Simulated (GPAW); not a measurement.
Crystal: ZrTaTe4.

```
Ta Te Zr
1.0
     3.83253    0.00000    0.00000
    -1.91626    3.31906    0.00000
     0.00000    0.00000   14.50821
Ta Te Zr
1 4 1
Direct
  0.00000 0.00000 0.00000
  0.66667 0.33333 0.12197
  0.66667 0.33333 0.62868
  0.33333 0.66667 0.37132
  0.33333 0.66667 0.87803
  0.00000 0.00000 0.50000
```

The cell comes from a database or a generator and needn't be the stable form of this composition.

* Program: GPAW 26.7.0
* Task: single point
* Functional: PBEsol
* Potentials or basis: PAW data sets generated in the run's folder for this functional
* Cutoff: 600 eV
* Basis: pw
* k mesh: 8 × 8 × 2
* Occupations: fermi-dirac, width 0.05 eV
* Spin: no spin polarisation

On this cell: pressure -3.3 GPa; largest force 0.278 eV/Å; band gap on the k mesh none (metal or under the smearing width).

The same run follows on a disturbed copy (atoms moved at random, drawn with an rms of 0.05 Å):

```xyz
6
Lattice="3.8325 0.0000 0.0000 -1.9163 3.3191 0.0000 0.0000 0.0000 14.5082" Properties=species:S:1:pos:R:3 pbc="T T T"
Ta    0.0114    0.0123    0.0293
Te    1.8970    1.0941    1.7761
Te    1.8482    1.1299    9.1131
Te    0.0132    2.2659    5.3760
Te    0.0416    2.1993   12.7254
Zr    0.0274   -0.0231    7.2644
```

Question: What does the disturbed cell give?

Answer: The energy (extrapolated to zero smearing) moves by +7.4 meV/atom; pressure -3.4 GPa; largest force 0.609 eV/Å; band gap on the k mesh none (metal or under the smearing width).

Forces in eV/Å, atoms in the order of the input:
```
Ta  -0.032 -0.110 -0.454
Te   0.155  0.065 -0.136
Te   0.275 -0.057 -0.053
Te  -0.052 -0.158  0.302
Te  -0.126  0.048  0.594
Zr  -0.221  0.212 -0.253
```

Stress tensor (GPa, compression positive):
```
-3.53  0.35  0.92
 0.35 -3.63  0.19
 0.92  0.19 -3.17
```

Caveats: this functional lacks dispersion, which binds the layers, so the pressure and a relaxed spacing across them are unreliable (some runs).

Run times: of two timed runs behind this (PBEsol single point; inputs of 6 atoms), the shorter took 2.3 min of wall time and the longer 9 min, on one thread of Arm Neoverse V2. The hosts were shared with other jobs.
